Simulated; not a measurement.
# A point defect in Te3As2: Te vacancy, part 2 of 2

A defect calculation: Te vacancy in Te3As2, supercell of 30 sites.

DFT PBEsol, scalar-relativistic, plane waves, PAW. Earlier steps stand in the parts before.

**6. Variant: ecutwfc 18.4 Ry, lower_state_search light, accuracy medium**

input.yaml reads:

```yaml
crystal:
  lattice:
    - [7.0709225402, 6.0381508836, -0.0630632553]
    - [7.0709225402, -6.0381508836, -0.0630632553]
    - [0.9545624306, 0.0, -9.6951203709]
  atoms:
    - { symbol: Te, position: [0.6926527177, 0.3727458349, 0.705121466] }
    - { symbol: Te, position: [0.3571079748, 0.704771868, 0.7257023717] }
    - { symbol: Te, position: [0.9793277254, 0.9638168627, 0.2864529876] }
    - { symbol: Te, position: [0.6440327146, 0.301730497, 0.2815477389] }
    - { symbol: Te, position: [0.3083641717, 0.6325144489, 0.2888062567] }
    - { symbol: Te, position: [0.784759095, 0.780628203, 0.6654349713] }
    - { symbol: Te, position: [0.4578573685, 0.1068732967, 0.6573930839] }
    - { symbol: Te, position: [0.117555001, 0.4432827411, 0.6565229693] }
    - { symbol: Te, position: [0.2243915006, 0.2123356109, 0.3384804116] }
    - { symbol: Te, position: [0.8786167164, 0.5546144694, 0.3462629672] }
    - { symbol: Te, position: [0.5506509035, 0.8887622563, 0.3405229775] }
    - { symbol: Te, position: [0.371421288, 0.3749641958, 0.959379705] }
    - { symbol: Te, position: [0.0426738069, 0.7072206845, 0.9628910696] }
    - { symbol: Te, position: [0.7162381118, 0.0458694812, 0.9556146434] }
    - { symbol: Te, position: [0.6252978378, 0.6218182589, 0.0408324422] }
    - { symbol: Te, position: [0.2952260445, 0.9515732989, 0.0357268859] }
    - { symbol: Te, position: [0.9623038947, 0.2798917335, 0.0361391724] }
    - { symbol: As, position: [0.2115293522, 0.1648050963, 0.833757476], spin: 0.667 }
    - { symbol: As, position: [0.8701431735, 0.5280275569, 0.8613589813] }
    - { symbol: As, position: [0.5409370816, 0.8618767117, 0.8596225974] }
    - { symbol: As, position: [0.7944490567, 0.8118237195, 0.1340854397] }
    - { symbol: As, position: [0.4633266063, 0.1381224166, 0.1333262936] }
    - { symbol: As, position: [0.1359907139, 0.4513279139, 0.1390846381] }
    - { symbol: As, position: [0.6072218058, 0.6375429948, 0.5492565876] }
    - { symbol: As, position: [0.2397400579, 0.9695636407, 0.6217421324], spin: 0.667 }
    - { symbol: As, position: [0.9327849784, 0.3214609676, 0.5282476517], spin: 0.667 }
    - { symbol: As, position: [0.3892348863, 0.3789373802, 0.4448640322] }
    - { symbol: As, position: [0.0608305994, 0.7129699085, 0.451225982] }
    - { symbol: As, position: [0.725617768, 0.0485420161, 0.4404136008] }
  host:
    lattice:
      - [7.0709225402, -2.0127169612, -0.0630632553]
      - [7.0709225402, 2.0127169612, -0.0630632553]
      - [-0.9545624306, 0.0, 9.6951203709]
    atoms:
      - { symbol: Te, position: [0.0293794658, 0.0293794658, 0.2855146994] }
      - { symbol: Te, position: [0.9706205342, 0.9706205342, 0.7144853006] }
      - { symbol: Te, position: [0.7816527412, 0.7816527412, 0.3407136348] }
      - { symbol: Te, position: [0.2183472588, 0.2183472588, 0.6592863652] }
      - { symbol: Te, position: [0.3766068207, 0.3766068207, 0.0381014214] }
      - { symbol: Te, position: [0.6233931793, 0.6233931793, 0.9618985786] }
      - { symbol: As, position: [0.2004828041, 0.2004828041, 0.1415145471] }
      - { symbol: As, position: [0.7995171959, 0.7995171959, 0.8584854529] }
      - { symbol: As, position: [0.6154447441, 0.6154447441, 0.4478169778] }
      - { symbol: As, position: [0.3845552559, 0.3845552559, 0.5521830222] }
basis:
  ecutwfc: "18.4 Ry"
  xc_grid: 2
kpoints:
  mp_grid: { grid: [2, 2, 2], shift: [0.5, 0.5, 0.5] }
hamiltonian:
  xc: pbesol
scf:
  occupations: { method: gaussian, width: 0.02 }
  lower_state_search: light
output:
  forces: true
  eigenvalues: true
magnetization:
  spin_polarized: true
accuracy: medium
```

Launch:

```console
$ dft run input.yaml --threads 4 --pin off --max-ram 10240MiB --backend cpu --events-out ev --progress --plain --runs-dir out
```

The log of the run (excerpt; [...] marks lines left out):

```text
Warning: basis.ecutwfc = 250.34475346308957 eV is below the records' recommended 420 eV, and the density's cutoff is lower with it unless basis.ecutrho_ratio is high enough to keep the records' density cutoff: compare with a run at a higher cutoff
Warning: RAYON_NUM_THREADS=4 ignored (pool sized by the plan → 4); use --threads N
[...]
Pseudopotentials: kind: paw
Pseudopotential: Te, paw, valence charge 16, recommended cutoff 420 eV (normal), Te.paw
Pseudopotential: As, paw, valence charge 15, recommended cutoff 420 eV (normal), As.paw
Functional definition: PBEsol
[...]
Crystal: 29 atoms, lattice volume = 827.145 Å³
Basis set: ecut = 250.34475346308957 eV, 7389 PW (Γ), exchange–correlation on 96×96×108 points (8 copies of the dense FFT grid, shifted against one another)
Bands: 273, of which v1, the nominal top of the filled ones, is band 226 counted from 1 (225 counted from 0)
Symmetry: 1 space group operations
Space group: P1 (ITA 1), of the structure as read, at distance tolerance 9.4e-5 Å
Magnetic group: BNS 1.1 (UNI 1), of the structure as read, at distance tolerance 9.4e-5 Å
k-points: 4 of 8 (time reversal used)
[...]
WARN: the starting moments were not kept: the SCF closed with an absolute magnetisation of 8.1e-5 μB, where they sum to 2.001 μB in size (3 sites). That is at most 0.1 of that sum. Measured as dr2_m measures the in/out step, that magnetisation stands 8.3e-11 eV from none, at or under the [...]
SCF converged after 15 iterations
Magnetization: 0.0000 μB (226.0000 up, 226.0000 down)
Absolute magnetization: 0.0001 μB (∫|ρ↑−ρ↓|, with the PAW one-centre terms)
Spin contamination: 0.0000 ħ² per cell (⟨S²⟩ above its minimum at these occupations)
[...]
Free energy (F): -175059.307428 eV
[...]
E sigma→0 (E₀):  -175059.307428 eV
Fermi energy:    9.331165 eV
[...]
--- Forces (eV/Å), atoms counted from 1 ---
  atom   1  Te    -0.01489122     0.03147037    -0.00019313
  atom   2  Te    -0.01541671    -0.03940511     0.01098596
  atom   3  Te     0.01583300    -0.01399786    -0.02324752
  atom   4  Te     0.02521607     0.00717041    -0.00709903
  atom   5  Te    -0.00135446    -0.00423404    -0.01145134
  atom   6  Te    -0.04734733    -0.00362338     0.01429505
  atom   7  Te    -0.06006957    -0.01568139    -0.01017647
  atom   8  Te    -0.05274807    -0.01036690     0.01978171
[...]
--- Band table (eV; the first three rows and the last of 8) ---
[...]
```

Wall time 54 s (4 threads of Intel Xeon Platinum 8259CL at 2.50GHz (Skylake/Cascade Lake), shared host); peak memory 2.4 GiB.

```
    run     ending    energy change  gap (eV)  force (eV/Å)  cycles    time
 step 3  converged                0      0.59          0.01       -  30 min
variant  converged  +751.1 meV/atom      0.59          0.07      15    54 s
```

Changing the cutoff, search for lower states and accuracy level moves the energy by +751.1 meV/atom, and the largest force goes from 0.01 to 0.07 eV/Å. The log warns that the cutoff is under what these potentials recommend, so the shift holds truncation error.

**7. Charge 0 again, with another moment**

From the relaxed positions the run starts again with a total moment of 2 μB; the lower of the two states is kept.

input.yaml reads:

```yaml
crystal:
  lattice:
    - [7.0709225402, 6.0381508836, -0.0630632553]
    - [7.0709225402, -6.0381508836, -0.0630632553]
    - [0.9545624306, 0.0, -9.6951203709]
  atoms:
    - { symbol: Te, position: [0.6926527177, 0.3727458349, 0.705121466] }
    - { symbol: Te, position: [0.3571079748, 0.704771868, 0.7257023717] }
    - { symbol: Te, position: [0.9793277254, 0.9638168627, 0.2864529876] }
    - { symbol: Te, position: [0.6440327146, 0.301730497, 0.2815477389] }
    - { symbol: Te, position: [0.3083641717, 0.6325144489, 0.2888062567] }
    - { symbol: Te, position: [0.784759095, 0.780628203, 0.6654349713] }
    - { symbol: Te, position: [0.4578573685, 0.1068732967, 0.6573930839] }
    - { symbol: Te, position: [0.117555001, 0.4432827411, 0.6565229693] }
    - { symbol: Te, position: [0.2243915006, 0.2123356109, 0.3384804116] }
    - { symbol: Te, position: [0.8786167164, 0.5546144694, 0.3462629672] }
    - { symbol: Te, position: [0.5506509035, 0.8887622563, 0.3405229775] }
    - { symbol: Te, position: [0.371421288, 0.3749641958, 0.959379705] }
    - { symbol: Te, position: [0.0426738069, 0.7072206845, 0.9628910696] }
    - { symbol: Te, position: [0.7162381118, 0.0458694812, 0.9556146434] }
    - { symbol: Te, position: [0.6252978378, 0.6218182589, 0.0408324422] }
    - { symbol: Te, position: [0.2952260445, 0.9515732989, 0.0357268859] }
    - { symbol: Te, position: [0.9623038947, 0.2798917335, 0.0361391724] }
    - { symbol: As, position: [0.2115293522, 0.1648050963, 0.833757476], spin: 0.667 }
    - { symbol: As, position: [0.8701431735, 0.5280275569, 0.8613589813] }
    - { symbol: As, position: [0.5409370816, 0.8618767117, 0.8596225974] }
    - { symbol: As, position: [0.7944490567, 0.8118237195, 0.1340854397] }
    - { symbol: As, position: [0.4633266063, 0.1381224166, 0.1333262936] }
    - { symbol: As, position: [0.1359907139, 0.4513279139, 0.1390846381] }
    - { symbol: As, position: [0.6072218058, 0.6375429948, 0.5492565876] }
    - { symbol: As, position: [0.2397400579, 0.9695636407, 0.6217421324], spin: 0.667 }
    - { symbol: As, position: [0.9327849784, 0.3214609676, 0.5282476517], spin: 0.667 }
    - { symbol: As, position: [0.3892348863, 0.3789373802, 0.4448640322] }
    - { symbol: As, position: [0.0608305994, 0.7129699085, 0.451225982] }
    - { symbol: As, position: [0.725617768, 0.0485420161, 0.4404136008] }
  host:
    lattice:
      - [7.0709225402, -2.0127169612, -0.0630632553]
      - [7.0709225402, 2.0127169612, -0.0630632553]
      - [-0.9545624306, 0.0, 9.6951203709]
    atoms:
      - { symbol: Te, position: [0.0293794658, 0.0293794658, 0.2855146994] }
      - { symbol: Te, position: [0.9706205342, 0.9706205342, 0.7144853006] }
      - { symbol: Te, position: [0.7816527412, 0.7816527412, 0.3407136348] }
      - { symbol: Te, position: [0.2183472588, 0.2183472588, 0.6592863652] }
      - { symbol: Te, position: [0.3766068207, 0.3766068207, 0.0381014214] }
      - { symbol: Te, position: [0.6233931793, 0.6233931793, 0.9618985786] }
      - { symbol: As, position: [0.2004828041, 0.2004828041, 0.1415145471] }
      - { symbol: As, position: [0.7995171959, 0.7995171959, 0.8584854529] }
      - { symbol: As, position: [0.6154447441, 0.6154447441, 0.4478169778] }
      - { symbol: As, position: [0.3845552559, 0.3845552559, 0.5521830222] }
basis:
  ecutwfc: 420
  xc_grid: 2
kpoints:
  mp_grid: { grid: [2, 2, 2], shift: [0.5, 0.5, 0.5] }
hamiltonian:
  xc: pbesol
scf:
  occupations: { method: gaussian, width: 0.02 }
output:
  forces: true
  stress: false
  eigenvalues: true
  populations: true
  charged_corrections: { defect_position: [0.02937947, 0.02937947, 0.7144853] }
  write_density: true
  write_potential: true
  elf: true
  volumetric_format: npy
magnetization:
  spin_polarized: true
relax:
  adjacent_minimum: "off"
  f_tol: 0.025
  max_steps: 45
```

Launch:

```console
$ dft run input.yaml --threads 4 --pin off --max-ram 10240MiB --backend cpu --events-out ev --progress --plain --runs-dir out
```

The log of the run (excerpt; [...] marks lines left out):

```text
Warning: RAYON_NUM_THREADS=4 ignored (pool sized by the plan → 4); use --threads N
[...]
Pseudopotentials: kind: paw
Pseudopotential: Te, paw, valence charge 16, recommended cutoff 420 eV (normal), Te.paw
Pseudopotential: As, paw, valence charge 15, recommended cutoff 420 eV (normal), As.paw
Functional definition: PBEsol
[...]
Crystal: 29 atoms, lattice volume = 827.145 Å³
Basis set: ecut = 420 eV, 16183 PW (Γ), exchange–correlation on 128×128×144 points (8 copies of the dense FFT grid, shifted against one another)
Bands: 273, of which v1, the nominal top of the filled ones, is band 226 counted from 1 (225 counted from 0)
Symmetry: 1 space group operations
Space group: P1 (ITA 1), of the structure as read, at distance tolerance 9.4e-5 Å
Magnetic group: BNS 1.1 (UNI 1), of the structure as read, at distance tolerance 9.4e-5 Å
k-points: 4 of 8 (time reversal used)
[...]
Starting moments: Σ|m| = 2.001 μB on 3 of 29 sites
[...]
spin-set hold released at iteration 7 (site moments contracting): the magnetisation degrees of freedom join the quasi-Newton model from the next iteration; the mixer history was flushed
[...]
WARN: the starting moments were not kept: the SCF closed with an absolute magnetisation of 1.7e-4 μB, where they sum to 2.001 μB in size (3 sites). That is at most 0.1 of that sum. Measured as dr2_m measures the in/out step, that magnetisation stands 4.9e-10 eV from none, at or under the [...]
relax step   1: F+E_penalty+E_count = -175081.08984119 eV  Δ(F+E_penalty+E_count) = +0.000e0 eV  max|allowed force component| = 9.564e-3 eV/Å  Δτ_max = 0.0000 Å  (12 SCF iters, dr2 threshold 1.56e-5 eV, accepted)
[...]
Starting moments: Σ|m| = 2.001 μB on 3 of 29 sites; this step starts from the density that it was given
[...]
spin=Collinear: Resta preconditioning applied to the charge; magnetization (m = ρ↑ − ρ↓) channel mixes plain (no charge-response kernel on spin).
[...]
SCF iter   4: F=-175081.089842 eV  HF=-175081.089842 eV  |F-HF|=1.46e-9  |Δ(HF+E_count)|=   2.36e-7  Δρ=2.09e-7 (↑2.09e-7 ↓2.09e-7)  dr2=3.76e-9  dr2_m=1.70e-10  M=0.000 μB ∫|m|=0.000 μB  ethr=2.21e-11  ⟨swp⟩=11.8  Hψ=14343  notcnv=0
```

**8. The log goes on: Te vacancy (site i), charge +0, atoms relaxed at the host's cell, started again with a moment of 2 muB**

Output, continued (excerpt; [...] marks lines left out):

```text
[...]
relax step   2: F+E_penalty+E_count = -175081.08984154 eV  Δ(F+E_penalty+E_count) = -3.535e-7 eV  max|allowed force component| = 9.548e-3 eV/Å  Δτ_max = 0.0000 Å  (4 SCF iters, accepted)
SCF converged after 4 iterations
Magnetization: 0.0000 μB (226.0000 up, 226.0000 down)
Absolute magnetization: 0.0000 μB (∫|ρ↑−ρ↓|, with the PAW one-centre terms)
Spin contamination: 0.0000 ħ² per cell (⟨S²⟩ above its minimum at these occupations)
[...]
Free energy (F): -175081.089842 eV
[...]
E sigma→0 (E₀):  -175081.089842 eV
Fermi energy:    9.349628 eV
[...]
--- Forces (eV/Å), atoms counted from 1 ---
  atom   1  Te    -0.00282764    -0.00409443     0.00130114
  atom   2  Te     0.00226091     0.00297181     0.00167017
  atom   3  Te     0.00021997     0.00214221    -0.00349224
  atom   4  Te    -0.00003583     0.00334010    -0.00215674
  atom   5  Te    -0.00179926    -0.00068221     0.00385059
  atom   6  Te    -0.00052456    -0.00530126     0.00379606
  atom   7  Te     0.00395234     0.00954823     0.00334616
  atom   8  Te    -0.00047855    -0.00186115     0.00303625
[...]
--- Band table (eV; the first three rows and the last of 8) ---
[...]
```

**9. The output, continued: Te vacancy (site i), charge +0, atoms relaxed at the host's cell, started again with a moment of 2 muB**

Output, continued (excerpt; [...] marks lines left out):

```text
[...]
--- Relaxed structure (2 steps of the walk, 2 accepted, 0 SCFs on fresh bases) ---
  F+E_penalty+E_count = -175081.08984154 eV   max|allowed force component| = 9.548e-3 eV/Å
  atoms:
    - { symbol: Te, position: [0.6926527176999999, 0.37274583489999996, 0.705121466] }
    - { symbol: Te, position: [0.35710797479999995, 0.7047718679999999, 0.7257023717] }
    - { symbol: Te, position: [0.9793277254, 0.9638168627, 0.2864529876] }
    - { symbol: Te, position: [0.6440327145999999, 0.301730497, 0.2815477389] }
    - { symbol: Te, position: [0.3083641717000001, 0.6325144489, 0.2888062567] }
    - { symbol: Te, position: [0.784759095, 0.7806282029999999, 0.6654349713000001] }
    - { symbol: Te, position: [0.4578573685, 0.10687329669999998, 0.6573930839000001] }
    - { symbol: Te, position: [0.11755500099999996, 0.44328274109999993, 0.6565229693000001] }
[...]
     1     Te     15.8490     0.0000
     2     Te     15.8873     0.0000
     3     Te     15.9046    -0.0000
     4     Te     15.9246    -0.0000
     5     Te     15.8958     0.0000
     6     Te     15.8004    -0.0000
     7     Te     15.8918    -0.0000
     8     Te     15.8746     0.0000
     9     Te     15.7765     0.0000
    10     Te     15.9078     0.0000
    11     Te     15.9610     0.0000
    12     Te     15.9922     0.0000
    13     Te     15.9109     0.0000
    14     Te     15.9229    -0.0000
    15     Te     15.9034    -0.0000
    16     Te     16.0044    -0.0000
    17     As     14.9832     0.0000
    18     As     14.9826    -0.0000
    19     As     14.9836    -0.0000
    20     As     15.0143    -0.0000
    21     As     14.9915    -0.0000
    22     As     14.9895    -0.0000
    23     As     15.0195    -0.0000
    24     As     15.1392    -0.0000
    25     As     15.0319     0.0000
    26     As     15.0416    -0.0000
    27     As     15.0352    -0.0000
    28     As     15.0398    -0.0000
  spilling = 0.003027 (of n_electrons = 452.000000)
```

Run time: 3.4 min. Hardware: 4 threads of Intel Xeon Platinum 8259CL at 2.50GHz (Skylake/Cascade Lake), shared host; peak memory 4.6 GiB.

The steps of the relaxation:

```
step  energy from step 1 (eV/cell)  largest force component (eV/Å)
   1                        0.0000                          0.0096
   2                        0.0000                          0.0095
```

Step 1 is the start. Step 2 solves the same geometry again.

The maps below use the cell's axes, with the origin moved to put the defect at the centre.

Density in a lattice plane of the grid's cell (edges 9.30 and 9.74 Å, at 0.514 of the third edge), which holds Te and As.

Ten even steps from ' ' (0.00 e/Å³) to '@' (22.76 e/Å³):
```
                                            
                                            
                                            
        ..                                  
      --**--                                
      ::==::                                
                                            
                                            
                                            
                                            
                                        ....
                                          ..
                                            
                                            
      ..**--                                
      ..@@**                                
        ..                                  
                                            
                                            
                                            
```
Columns run along the first of these edges and rows up along the second, over one cell in 22 and 20 even steps from the bottom left corner. Atoms in the plane (fractional): Te at (0.18, 0.73), As at (0.19, 0.22).

ELF in the same plane.

Values, 12 rows by 12 columns:
```
0.62 0.22 0.16 0.10 0.12 0.39 0.31 0.09 0.45 0.55 0.49 0.62
0.46 0.57 0.49 0.58 0.20 0.05 0.05 0.19 0.58 0.47 0.59 0.52
0.23 0.48 0.02 0.33 0.63 0.05 0.03 0.15 0.58 0.50 0.47 0.16
0.15 0.56 0.32 0.53 0.72 0.06 0.03 0.22 0.51 0.55 0.22 0.07
0.27 0.18 0.58 0.68 0.39 0.02 0.05 0.39 0.54 0.35 0.19 0.38
0.59 0.29 0.04 0.04 0.02 0.00 0.13 0.55 0.63 0.39 0.42 0.44
0.50 0.45 0.07 0.05 0.01 0.01 0.16 0.73 0.65 0.56 0.57 0.26
0.59 0.30 0.70 0.73 0.18 0.01 0.04 0.59 0.70 0.60 0.51 0.53
0.14 0.53 0.37 0.64 0.46 0.12 0.06 0.07 0.24 0.22 0.08 0.09
0.38 0.55 0.43 0.54 0.56 0.62 0.64 0.12 0.34 0.41 0.10 0.28
0.41 0.28 0.37 0.40 0.55 0.46 0.62 0.37 0.27 0.44 0.12 0.30
0.45 0.11 0.04 0.09 0.53 0.54 0.61 0.34 0.07 0.10 0.16 0.47
```
Columns run along the first of these edges and rows up along the second, over one cell in 12 and 12 even steps from the bottom left corner. Atoms in the plane (fractional): Te at (0.18, 0.73), As at (0.19, 0.22).

Both are smooth fields of the valence electrons: close to the nuclei they are not physical.

Outside the cores ELF peaks at 0.82 beside As, off the lines to its neighbours, 1.1 Å from As; 0.77 beside Te, off the lines to its neighbours, 1.4 Å from Te; 0.72 in the shell around As, 0.8 Å from As.

Both starts end within 3 meV of each other, with 0.00 and 0.00 μB.

**10. Putting the energies together**

| charge | E(defect cell) - E(host) (eV) | formation energy (eV) | moment over the host's (μB) | largest move (Å) | neighbours |
| --- | --- | --- | --- | --- | --- |
| 0 | 6902.945 | 1.43 | 0.00 | 0.82 | 1 As at 2.10 Å, 1 As at 2.65 Å, 1 As at 3.19 Å |

Atoms are taken from and returned to the elements' standard states: Te -6901.513 eV an atom at this level.

**11. Outcome**

What follows sums up all 2 parts.

| quantity | value |
| --- | --- |
| formation energy, neutral | 1.43 eV |
| moment, neutral | 0.00 μB |
| nearest atoms after relaxation, one image of each, neutral | 1 As at 2.10 Å, 1 As at 2.65 Å, 1 As at 3.19 Å |
| step 6, run with ecutwfc 18.4 Ry, lower_state_search light, accuracy medium (against step 3) | +751.1 meV/atom; the largest force goes from 0.01 to 0.07 eV/Å |

What this shows: The neutral defect costs 1.43 eV against the elements. That is the Te-rich limit, where a vacancy costs most; where Te is scarce it costs less. The neutral defect adds no moment in this cell, where a carrier can spread over band states. With 30 host sites the defect feels its images, so energies are good to tenths of an eV at best. Other minima may exist. Some runs ended without the moments they were started with. These runs have no spin-orbit coupling; with Te it would split and shift bands.
